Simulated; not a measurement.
# Cl2H2MoN2: one molecule under many settings

Aim: run Cl2H2MoN2 under a spread of inputs, and see what each costs and gives.

Program: an electronic-structure code, Gaussian basis. Level of theory: the settings change from run to run. These are calculated values, not measurements.

2 further runs of the same task are left out: 2 for a known fault of the program.

**1. The relaxed structure**

The geometry comes from an earlier relaxation with PBE0-D4 in a triple-zeta def2 set; it is a stationary point, not always the lowest conformer. Mo takes a core potential in def2 sets; no spin-orbit term is included.

SMILES `[NH]=[Mo](=[NH])([Cl])[Cl]`, 7 atoms, charge 0, spin multiplicity 1.

Atoms are counted from 1 here; the program's logs count them from 0.

Bond lengths: N1–Mo2 1.712 Å, N1–H6 1.012 Å, Mo2–N3 1.712 Å, Mo2–Cl4 2.268 Å, Mo2–Cl5 2.268 Å, N3–H7 1.012 Å. Angles: Mo2–N1–H6 152.7°, N1–Mo2–N3 108.8°, N1–Mo2–Cl4 107.9°, N1–Mo2–Cl5 107.9°, N3–Mo2–Cl4 107.9°, N3–Mo2–Cl5 107.9°, Cl4–Mo2–Cl5 116.2°, Mo2–N3–H7 152.8°.

**2. B97/def2-TZVPD**

Input file in.yaml:

```yaml
crystal:
  periodic: [false, false, false]
  atoms:
    - {symbol: N, position_ang: [-1.057090, 0.583255, 0.837692]}
    - {symbol: Mo, position_ang: [-0.089688, 0.062702, -0.475133]}
    - {symbol: N, position_ang: [1.281992, -0.755434, 0.140666]}
    - {symbol: Cl, position_ang: [-1.300758, -1.421275, -1.689147]}
    - {symbol: Cl, position_ang: [0.634890, 1.904750, -1.581718]}
    - {symbol: H, position_ang: [-1.261280, 0.670113, 1.825409]}
    - {symbol: H, position_ang: [1.853035, -1.112110, 0.896633]}
basis:
  gaussian: {orbitals: def2-TZVPD}
hamiltonian: {xc: {name: B97}}
output: {forces: true}
```

The run is started by

```
dft run in.yaml --threads 4 --pin off --events-out ev --progress --plain --max-ram 10444MiB
```

Log (excerpt; [...] marks lines left out):

```text
Functional definition: B97
  name "B97"
  cite "Becke, J. Chem. Phys. 107, 8554 (1997) doi:10.1063/1.475007"
[...]
      + integral(e_c_pw_opposite_spin*poly(b97_u_opposite, cos0, cos1, cos2))
1423 factors; their error is unknown
[...]
mean field -29915.67578564 eV, -1099.3808075488 hartree, gradient 1.2e-5 eV, S^2 0.000000; 0 other end points of the search recorded, 0 dependent functions left out
[...]
reference -29915.67583235 eV, -1099.3808092655 hartree; 32, 32 occupied and 192, 192 virtual orbitals, 1423 factors
Total energy: -29915.67583235 eV, -1099.3808092655 hartree
Atom 0 at    -1.057090     0.583255     0.837692 Å, force    -0.326055     0.179007     0.333125 eV/Å
Atom 1 at    -0.089688     0.062702    -0.475133 Å, force    -0.057819     0.042349    -0.273532 eV/Å
Atom 2 at     1.281992    -0.755434     0.140666 Å, force     0.419990    -0.247949     0.110530 eV/Å
Atom 3 at    -1.300758    -1.421275    -1.689147 Å, force    -0.178434    -0.213572    -0.188653 eV/Å
Atom 4 at     0.634890     1.904750    -1.581718 Å, force     0.102574     0.269496    -0.173060 eV/Å
Atom 5 at    -1.261280     0.670113     1.825409 Å, force    -0.009263     0.002075     0.104364 eV/Å
Atom 6 at     1.853035    -1.112110     0.896633 Å, force     0.049007    -0.031406     0.087226 eV/Å
Dipole moment:     0.140334    -0.103200     0.666816 e Å
```

It took 15 s on 4 threads of Arm Neoverse N1, shared host; peak memory 0.76 GiB.

Largest force 0.500 eV/Å, dipole 3.31 D.

**3. wPBEh/def2-TZVP**

Set apart from the defaults: atoms shaken by 0.08 Å, a grid of angular degree 23, high accuracy.

Input file in.yaml:

```yaml
crystal:
  periodic: [false, false, false]
  atoms:
    - {symbol: N, position_ang: [-1.105657, 0.468850, 0.855628]}
    - {symbol: Mo, position_ang: [-0.036466, 0.099128, -0.496054]}
    - {symbol: N, position_ang: [1.368039, -0.749172, -0.010579]}
    - {symbol: Cl, position_ang: [-1.171647, -1.478575, -1.710730]}
    - {symbol: Cl, position_ang: [0.457217, 1.860506, -1.510681]}
    - {symbol: H, position_ang: [-1.189495, 0.739835, 1.656611]}
    - {symbol: H, position_ang: [1.807226, -1.349445, 0.924748]}
basis:
  gaussian: {orbitals: def2-TZVP, final_grid: {core_spheres: 8, valence_spheres: 7, degree: 23}}
hamiltonian: {xc: {name: wPBEh}}
accuracy: high
output: {forces: true}
```

Launched as before.

Log (excerpt; [...] marks lines left out):

```text
Functional definition: wPBEh
  name "wPBEh"
  cite "Heyd, Scuseria & Ernzerhof, J. Chem. Phys. 118, 8207 (2003) doi:10.1063/1.1564060"
  cite "Krukau, Vydrov, Izmaylov & Scuseria, J. Chem. Phys. 125, 224106 (2006) doi:10.1063/1.2404663"
  cite "Heyd & Scuseria, J. Chem. Phys. 120, 7274 (2004) doi:10.1063/1.1668634"
  cite "Ernzerhof & Perdew, J. Chem. Phys. 109, 3313 (1998) doi:10.1063/1.476928"
  cite "Perdew, Burke & Ernzerhof, Phys. Rev. Lett. 77, 3865 (1996) doi:10.1103/PhysRevLett.77.3865"
  parent pbe
[...]
3217 factors; integrals over basis functions are off by at most 1.3e-8 eV
117 factors; integrals over basis functions are off by at most 1.3e-9 eV
[...]
mean field -29907.14847793 eV, -1099.0674347707 hartree, gradient 2.3e-8 eV, S^2 0.000000; 0 other end points of the search recorded, 0 dependent functions left out
[...]
reference -29907.14848408 eV, -1099.0674349966 hartree; 32, 32 occupied and 156, 156 virtual orbitals, 3217 factors
Total energy: -29907.14848408 eV, -1099.0674349966 hartree
Atom 0 at    -1.105657     0.468850     0.855628 Å, force     3.123086    -3.765610   -12.916148 eV/Å
Atom 1 at    -0.036466     0.099128    -0.496054 Å, force    -3.435239    -3.761775     2.437593 eV/Å
Atom 2 at     1.368039    -0.749172    -0.010579 Å, force     2.262051    -2.360741     4.212811 eV/Å
Atom 3 at    -1.171647    -1.478575    -1.710730 Å, force     0.110393     0.300592    -0.050357 eV/Å
Atom 4 at     0.457217     1.860506    -1.510681 Å, force     1.119040     3.512425    -1.974555 eV/Å
Atom 5 at    -1.189495     0.739835     1.656611 Å, force    -1.636525     3.699015    11.932823 eV/Å
Atom 6 at     1.807226    -1.349445     0.924748 Å, force    -1.542806     2.376093    -3.642168 eV/Å
Dipole moment:     0.270207     0.100734     0.535029 e Å
```

It took 15 s on 4 threads of Arm Neoverse N1, shared host; peak memory 0.99 GiB.

Largest force 13.812 eV/Å, dipole 2.92 D.

**4. B3LYP5/cc-pVTZ-DK**

Set apart from the defaults: multiplicity 3, restricted open-shell orbitals, atoms shaken by 0.08 Å.

Input file in.yaml:

```yaml
crystal:
  periodic: [false, false, false]
  atoms:
    - {symbol: N, position_ang: [-1.034394, 0.603702, 0.883591]}
    - {symbol: Mo, position_ang: [-0.096977, 0.029747, -0.546654]}
    - {symbol: N, position_ang: [1.247366, -0.738422, 0.020389]}
    - {symbol: Cl, position_ang: [-1.270673, -1.433209, -1.764395]}
    - {symbol: Cl, position_ang: [0.670012, 1.780620, -1.507404]}
    - {symbol: H, position_ang: [-1.327942, 0.727702, 1.885241]}
    - {symbol: H, position_ang: [1.783549, -1.200393, 0.969317]}
basis:
  gaussian: {orbitals: cc-pVTZ-DK}
magnetization: {spin_polarized: false, initial_magnetization: 2}
hamiltonian: {xc: {name: B3LYP5}}
output: {forces: true}
```

Same command.

Log (excerpt; [...] marks lines left out):

```text
Functional definition: B3LYP5
  name "B3LYP5"
  cite "Stephens, Devlin, Chabalowski & Frisch, J. Phys. Chem. 98, 11623 (1994) doi:10.1021/j100096a001"
  cite "Becke, Phys. Rev. A 38, 3098 (1988) doi:10.1103/PhysRevA.38.3098"
  cite "Lee, Yang & Parr, Phys. Rev. B 37, 785 (1988) doi:10.1103/PhysRevB.37.785"
  cite "Vosko, Wilk & Nusair, Can. J. Phys. 58, 1200 (1980) doi:10.1139/p80-159"
[...]
1721 factors; their error is unknown
[...]
mean field -138294.44000343 eV, -5082.2269307877 hartree, gradient 9.4e-6 eV, S^2 2.000000; 8 other end points of the search recorded, 0 dependent functions left out
[...]
reference -138294.44030466 eV, -5082.2269418578 hartree; 47, 45 occupied and 186, 188 virtual orbitals, 1721 factors
Total energy: -138294.44030466 eV, -5082.2269418578 hartree
Relativity: scalar
Atom 0 at    -1.034394     0.603702     0.883591 Å, force    -2.071806     1.005136     4.719314 eV/Å
Atom 1 at    -0.096977     0.029747    -0.546654 Å, force    -2.473879    -0.621260    -2.320587 eV/Å
Atom 2 at     1.247366    -0.738422     0.020389 Å, force     5.830506    -4.068670     5.289230 eV/Å
Atom 3 at    -1.270673    -1.433209    -1.764395 Å, force    -0.817659    -0.920446    -0.910995 eV/Å
Atom 4 at     0.670012     1.780620    -1.507404 Å, force     1.137006     3.015190    -1.830468 eV/Å
Atom 5 at    -1.327942     0.727702     1.885241 Å, force     0.108202     0.086827    -1.563129 eV/Å
Atom 6 at     1.783549    -1.200393     0.969317 Å, force    -1.712369     1.503223    -3.383365 eV/Å
Dipole moment:     0.014587     0.012728     0.813884 e Å
```

Run time: 2.3 min. Hardware: 4 threads of Arm Neoverse N1, shared host; peak memory 1.8 GiB.

Largest force 8.861 eV/Å, dipole 3.91 D.

**5. B3LYP5/def2-TZVPP**

Set apart from the defaults: atoms shaken by 0.03 Å, high accuracy.

Input file in.yaml:

```yaml
crystal:
  periodic: [false, false, false]
  atoms:
    - {symbol: N, position_ang: [-1.071645, 0.635547, 0.824313]}
    - {symbol: Mo, position_ang: [-0.056893, 0.080541, -0.497087]}
    - {symbol: N, position_ang: [1.290841, -0.739655, 0.145468]}
    - {symbol: Cl, position_ang: [-1.291980, -1.458134, -1.706556]}
    - {symbol: Cl, position_ang: [0.696984, 1.885532, -1.513717]}
    - {symbol: H, position_ang: [-1.283321, 0.726788, 1.808022]}
    - {symbol: H, position_ang: [1.825160, -1.082429, 0.904130]}
basis:
  gaussian: {orbitals: def2-TZVPP}
hamiltonian: {xc: {name: B3LYP5}}
accuracy: high
```

Same command.

Log (excerpt; [...] marks lines left out):

```text
Functional definition: B3LYP5
  name "B3LYP5"
  cite "Stephens, Devlin, Chabalowski & Frisch, J. Phys. Chem. 98, 11623 (1994) doi:10.1021/j100096a001"
  cite "Becke, Phys. Rev. A 38, 3098 (1988) doi:10.1103/PhysRevA.38.3098"
  cite "Lee, Yang & Parr, Phys. Rev. B 37, 785 (1988) doi:10.1103/PhysRevB.37.785"
  cite "Vosko, Wilk & Nusair, Can. J. Phys. 58, 1200 (1980) doi:10.1139/p80-159"
[...]
3777 factors; integrals over basis functions are off by at most 1.3e-7 eV
[...]
mean field -29914.82687690 eV, -1099.3496107281 hartree, gradient 2.9e-8 eV, S^2 0.000000; 0 other end points of the search recorded, 0 dependent functions left out
reference -29914.82692304 eV, -1099.3496124239 hartree; 32, 32 occupied and 198, 198 virtual orbitals, 3777 factors
Total energy: -29914.82692304 eV, -1099.3496124239 hartree
```

Wall time 23 s (4 threads of Arm Neoverse N1, shared host); peak memory 1.4 GiB.

**6. r2SCANh/def2-TZVPD**

This run has charge +1, multiplicity 2.

Input file in.yaml:

```yaml
crystal:
  periodic: [false, false, false]
  atoms:
    - {symbol: N, position_ang: [-1.057090, 0.583255, 0.837692]}
    - {symbol: Mo, position_ang: [-0.089688, 0.062702, -0.475133]}
    - {symbol: N, position_ang: [1.281992, -0.755434, 0.140666]}
    - {symbol: Cl, position_ang: [-1.300758, -1.421275, -1.689147]}
    - {symbol: Cl, position_ang: [0.634890, 1.904750, -1.581718]}
    - {symbol: H, position_ang: [-1.261280, 0.670113, 1.825409]}
    - {symbol: H, position_ang: [1.853035, -1.112110, 0.896633]}
basis:
  gaussian: {orbitals: def2-TZVPD}
total_charge: 1
magnetization: {spin_polarized: true, initial_magnetization: 1}
hamiltonian: {xc: {name: r2SCANh}}
output: {forces: true}
```

Same command.

Log (excerpt; [...] marks lines left out):

```text
Functional definition: r2SCANh
  name "r2SCANh"
  cite "Bursch, Neugebauer, Ehlert & Grimme, J. Chem. Phys. 156, 134105 (2022) doi:10.1063/5.0086040"
  cite "Furness, Kaplan, Ning, Perdew & Sun, J. Phys. Chem. Lett. 11, 8208 (2020) doi:10.1021/acs.jpclett.0c02405"
  cite "Furness, Kaplan, Ning, Perdew & Sun, J. Phys. Chem. Lett. 11, 9248 (2020) doi:10.1021/acs.jpclett.0c03077"
  parent r2scan
[...]
1328 factors; their error is unknown
[...]
mean field -29906.87721160 eV, -1099.0574659168 hartree, gradient 1.4e-5 eV, S^2 0.822145; 9 other end points of the search recorded, 0 dependent functions left out
[...]
reference -29906.87722766 eV, -1099.0574665071 hartree; 32, 31 occupied and 192, 193 virtual orbitals, 1328 factors
Total energy: -29906.87722766 eV, -1099.0574665071 hartree
Atom 0 at    -1.057090     0.583255     0.837692 Å, force     0.660861    -0.453520     2.137426 eV/Å
Atom 1 at    -0.089688     0.062702    -0.475133 Å, force    -1.100416     0.810172    -5.258897 eV/Å
Atom 2 at     1.281992    -0.755434     0.140666 Å, force     0.259128    -0.223718     2.254452 eV/Å
Atom 3 at    -1.300758    -1.421275    -1.689147 Å, force     0.494682     0.621368     0.466442 eV/Å
Atom 4 at     0.634890     1.904750    -1.581718 Å, force    -0.308393    -0.758393     0.421869 eV/Å
Atom 5 at    -1.261280     0.670113     1.825409 Å, force    -0.732516     0.419533     0.206967 eV/Å
Atom 6 at     1.853035    -1.112110     0.896633 Å, force     0.726654    -0.415442    -0.228260 eV/Å
Dipole moment:     0.189082    -0.139129     0.900715 e Å
```

Wall time 2.5 min (4 threads of Arm Neoverse N1, shared host); peak memory 1.3 GiB.

Largest force 5.434 eV/Å, ⟨S²⟩ 0.822.

**7. HSE06/def2-TZVP**

Options: coordinates scaled by 1.05, D3(BJ) with three-body dispersion, relativity set to scalar.

Input file in.yaml:

```yaml
crystal:
  periodic: [false, false, false]
  atoms:
    - {symbol: N, position_ang: [-1.109944, 0.612418, 0.879577]}
    - {symbol: Mo, position_ang: [-0.094173, 0.065837, -0.498889]}
    - {symbol: N, position_ang: [1.346092, -0.793206, 0.147700]}
    - {symbol: Cl, position_ang: [-1.365796, -1.492339, -1.773605]}
    - {symbol: Cl, position_ang: [0.666635, 1.999987, -1.660804]}
    - {symbol: H, position_ang: [-1.324344, 0.703619, 1.916679]}
    - {symbol: H, position_ang: [1.945687, -1.167716, 0.941464]}
basis:
  gaussian: {orbitals: def2-TZVP}
hamiltonian: {xc: {name: HSE06}, dispersion: d3bjatm, pseudopotentials: {relativity: scalar}}
output: {forces: true}
```

Launched as before.

Log (excerpt; [...] marks lines left out):

```text
Functional definition: HSE06
  name "HSE06"
  cite "Heyd, Scuseria & Ernzerhof, J. Chem. Phys. 118, 8207 (2003) doi:10.1063/1.1564060"
  cite "Krukau, Vydrov, Izmaylov & Scuseria, J. Chem. Phys. 125, 224106 (2006) doi:10.1063/1.2404663"
  cite "Heyd & Scuseria, J. Chem. Phys. 120, 7274 (2004) doi:10.1063/1.1668634"
  cite "Ernzerhof & Perdew, J. Chem. Phys. 109, 3313 (1998) doi:10.1063/1.476928"
  cite "Perdew, Burke & Ernzerhof, Phys. Rev. Lett. 77, 3865 (1996) doi:10.1103/PhysRevLett.77.3865"
  parent pbe
[...]
  # The whole range is PBE's own exchange, as in plane waves. The composition of these papers is wPBEh.
[...]
1312 factors; their error is unknown
92 factors; integrals over basis functions are off by at most 1.5e-6 eV
[...]
mean field -29976.24258148 eV, -1101.6065962425 hartree, gradient 2.5e-5 eV, S^2 0.000000; 0 other end points of the search recorded, 0 dependent functions left out
[...]
reference -29976.24263900 eV, -1101.6065983563 hartree; 32, 32 occupied and 156, 156 virtual orbitals, 1312 factors
Total energy: -29976.43475576 eV, -1101.6136585169 hartree
Relativity: scalar
Atom 0 at    -1.109944     0.612418     0.879577 Å, force     1.662350    -0.924179    -1.339993 eV/Å
Atom 1 at    -0.094173     0.065837    -0.498889 Å, force     0.627384    -0.461758     2.988503 eV/Å
Atom 2 at     1.346092    -0.793206     0.147700 Å, force    -1.994346     1.168895    -0.252620 eV/Å
Atom 3 at    -1.365796    -1.492339    -1.773605 Å, force     0.908807     1.111548     0.915038 eV/Å
Atom 4 at     0.666635     1.999987    -1.660804 Å, force    -0.542114    -1.381407     0.834519 eV/Å
Atom 5 at    -1.324344     0.703619     1.916679 Å, force     0.481883    -0.221611    -1.815689 eV/Å
Atom 6 at     1.945687    -1.167716     0.941464 Å, force    -1.143964     0.708512    -1.329758 eV/Å
Dipole moment:     0.161372    -0.118680     0.767006 e Å
```

Wall time 7 s (4 threads of Arm Neoverse N1, shared host); peak memory 0.54 GiB.

Largest force 3.088 eV/Å, dipole 3.81 D.

**8. HF/def2-TZVPP**

Input file in.yaml:

```yaml
crystal:
  periodic: [false, false, false]
  atoms:
    - {symbol: N, position_ang: [-1.057090, 0.583255, 0.837692]}
    - {symbol: Mo, position_ang: [-0.089688, 0.062702, -0.475133]}
    - {symbol: N, position_ang: [1.281992, -0.755434, 0.140666]}
    - {symbol: Cl, position_ang: [-1.300758, -1.421275, -1.689147]}
    - {symbol: Cl, position_ang: [0.634890, 1.904750, -1.581718]}
    - {symbol: H, position_ang: [-1.261280, 0.670113, 1.825409]}
    - {symbol: H, position_ang: [1.853035, -1.112110, 0.896633]}
basis:
  gaussian: {orbitals: def2-TZVPP}
hamiltonian: {xc: {name: HF}}
output: {forces: true}
```

Launched as before.

Log (excerpt; [...] marks lines left out):

```text
Functional definition: HF
  name "HF"
  cite "Fock, Z. Phys. 61, 126 (1930) doi:10.1007/BF01340294"
  parent pbe
[...]
1661 factors; their error is unknown
[...]
mean field -29843.64034156 eV, -1096.7335538062 hartree, gradient 2.4e-5 eV, S^2 0.000000; 0 other end points of the search recorded, 0 dependent functions left out
[...]
reference -29843.64034156 eV, -1096.7335538062 hartree; 32, 32 occupied and 198, 198 virtual orbitals, 1661 factors
Total energy: -29843.64034156 eV, -1096.7335538062 hartree
Atom 0 at    -1.057090     0.583255     0.837692 Å, force     0.803241    -0.445680    -0.673739 eV/Å
Atom 1 at    -0.089688     0.062702    -0.475133 Å, force     0.564926    -0.415987     2.695224 eV/Å
Atom 2 at     1.281992    -0.755434     0.140666 Å, force    -0.973501     0.571306    -0.145478 eV/Å
Atom 3 at    -1.300758    -1.421275    -1.689147 Å, force    -0.272003    -0.293146    -0.349823 eV/Å
Atom 4 at     0.634890     1.904750    -1.581718 Å, force     0.129960     0.397787    -0.327515 eV/Å
Atom 5 at    -1.261280     0.670113     1.825409 Å, force     0.164876    -0.073660    -0.686551 eV/Å
Atom 6 at     1.853035    -1.112110     0.896633 Å, force    -0.417499     0.259380    -0.512118 eV/Å
Dipole moment:     0.154719    -0.113781     0.735283 e Å
```

Wall time 6.5 s (4 threads of Arm Neoverse N1, shared host); peak memory 0.73 GiB.

Largest force 2.785 eV/Å, dipole 3.65 D.

**9. All runs side by side**

```tsv
level	charge	multiplicity	geometry	functions	energy (eV)	time
B97/def2-TZVPD	0	1	relaxed	224	-29915.676	15 s
wPBEh/def2-TZVP	0	1	shaken	188	-29907.148	15 s
B3LYP5/cc-pVTZ-DK	0	3	shaken	233	-138294.440	2.3 min
B3LYP5/def2-TZVPP	0	1	shaken	230	-29914.827	23 s
r2SCANh/def2-TZVPD	1	2	relaxed	224	-29906.877	2.5 min
HSE06/def2-TZVP	0	1	scaled	188	-29976.435	7 s
HF/def2-TZVPP	0	1	relaxed	230	-29843.640	6.5 s
```

**10. Outcome**

| quantity | value |
| --- | --- |
| runs | 7 |
| quickest | HF/def2-TZVPP, 6.5 s |
| slowest | r2SCANh/def2-TZVPD, 2.5 min |
| spread of total energies, same state and geometry | 72.0 eV |
| dipole, same state and geometry | 3.31 to 3.65 D |

**Reading.** Run time spans a factor of 23, from HF/def2-TZVPP to r2SCANh/def2-TZVPD. The jobs differ in tasks and options as well as level. Total energies at one charge and spin differ by 72 eV between levels, so only differences within one level mean anything. At the PBE0-D4/def2-TZVP geometry and in the same state, runs without warnings or point charges leave forces up to 2.79 eV/Å (HF/def2-TZVPP), against 13.8 eV/Å where the atoms were moved.
